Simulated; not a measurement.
The system is Ni3Au.

```xyz
4
Lattice="-1.8369 1.8369 3.7408 1.8369 -1.8369 3.7408 1.8369 1.8369 -3.7408" Properties=species:S:1:pos:R:3 pbc="T T T"
Au    0.0000    0.0000    0.0000
Ni    0.0000    0.0000    3.7408
Ni    1.8369    0.0000    1.8704
Ni    0.0000    1.8369    1.8704
```

The cell comes from a database or a generator and needn't be the stable form of this composition.

```yaml
Program: an electronic-structure code
Task: single point
Functional: PBEsol
Potentials_or_basis: all-electron LAPW, scalar-relativistic
Cutoff: 298 eV (chosen from the basis error)
Basis_error_allowed: 0.001 eV/atom
k_mesh: 10 × 10 × 10
Occupations: fermi-dirac, width 0.05 eV
Spin: collinear spin, ferromagnetic start
Starting_moments: "[0.0, 1.0, 1.0, 1.0] μB"
```

On this cell: pressure -8.4 GPa; largest force under 0.003 eV/Å; net moment 1.71 μB per cell; site moments Au +0.04; Ni +0.58 μB; band gap on the k mesh none (metal or under the smearing width).

The same run follows on a disturbed copy (atoms moved at random, drawn with an rms of 0.05 Å):

```xyz
4
Lattice="-1.8369 1.8369 3.7408 1.8369 -1.8369 3.7408 1.8369 1.8369 -3.7408" Properties=species:S:1:pos:R:3 pbc="T T T"
Au    0.0287    0.0402    0.0322
Ni   -0.0377   -0.0202    3.7573
Ni    1.8675   -0.0070    1.9013
Ni    0.0006    1.8256    1.9091
```

Problem. What does the disturbed cell give?

Solution. The energy (extrapolated to zero smearing) moves by +9.6 meV/atom; pressure -7.9 GPa; largest force 0.814 eV/Å; net moment 1.71 μB per cell; site moments Au +0.05; Ni +0.58, +0.59 μB; band gap on the k mesh none (metal or under the smearing width).

Forces in eV/Å, atoms in the order of the input:
```
Au  -0.496 -0.643  0.042
Ni   0.550  0.415  0.063
Ni  -0.143  0.100 -0.041
Ni   0.090  0.128 -0.064
```

Stress tensor (GPa, compression positive):
```
-7.12  0.49 -0.39
 0.49 -7.25  0.03
-0.39  0.03 -9.24
```

Cost: of two timed runs behind this (PBEsol single point; inputs of 4 atoms), the shorter took 1.7 min of wall time and the longer 17 min, on 4 threads of Arm Neoverse V1. Launch command: `dft run input.yaml --threads 4 --pin off --max-ram 12288MiB --backend cpu --events-out ev --progress --plain --runs-dir out`. The hosts were shared, and the program was a development build.
